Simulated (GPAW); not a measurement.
TiPd:

```
Pd Ti
1.0
     2.81471    0.00000    0.00000
     0.00000    2.81471    0.00000
     0.00000    0.00000    3.86576
Pd Ti
1 1
Direct
  0.50000 0.50000 0.50000
  0.00000 0.00000 0.00000
```

The cell comes from a database or a generator and needn't be the stable form of this composition.

- Program: GPAW 26.7.0
- Task: relaxation of cell and atoms
- Functional: PBE
- Potentials or basis: GPAW PAW data sets (gpaw-data 1.2.1)
- Cutoff: 600 eV
- Basis: pw
- k mesh: 7 × 7 × 5
- Occupations: fermi-dirac, width 0.05 eV
- Spin: no spin polarisation

At the start: pressure 3.4 GPa; volume 15.31 Å³/atom.

Problem. How do energy, volume and symmetry change on relaxing?

Solution. Over 3 steps the energy falls by 4.3 meV/atom and the volume is 15.62 Å³/atom (+2.0 %); space group P4/mmm (No. 123, to 0.05 Å).

The path:
| step | energy change (eV) | largest force (eV/Å) | pressure (GPa) | volume (Å³) |
| --- | --- | --- | --- | --- |
| 1 | 0.0000 | 0.0000 | 3.36 | 30.63 |
| 2 | -0.0044 | 0.0000 | 2.19 | 30.84 |
| 3 | -0.0086 | 0.0000 | 0.05 | 31.25 |

Final structure:
```cif
data_structure
_symmetry_space_group_name_H-M 'P 1'
_symmetry_Int_Tables_number 1
_cell_length_a 2.8339
_cell_length_b 2.8339
_cell_length_c 3.8908
_cell_angle_alpha 90.000
_cell_angle_beta 90.000
_cell_angle_gamma 90.000
_cell_volume 31.25
loop_
_atom_site_label
_atom_site_type_symbol
_atom_site_fract_x
_atom_site_fract_y
_atom_site_fract_z
_atom_site_occupancy
Pd1 Pd 0.50000 0.50000 0.50000 1
Ti1 Ti 0.00000 0.00000 0.00000 1
```

Caveat: the real-space grid changes only in steps as the cell moves.

Cost: the PBE cell relaxation behind this (2 atoms in its input) took 45 s of wall time on one thread of Arm Neoverse V2. The host was shared with other jobs, which can slow a run.
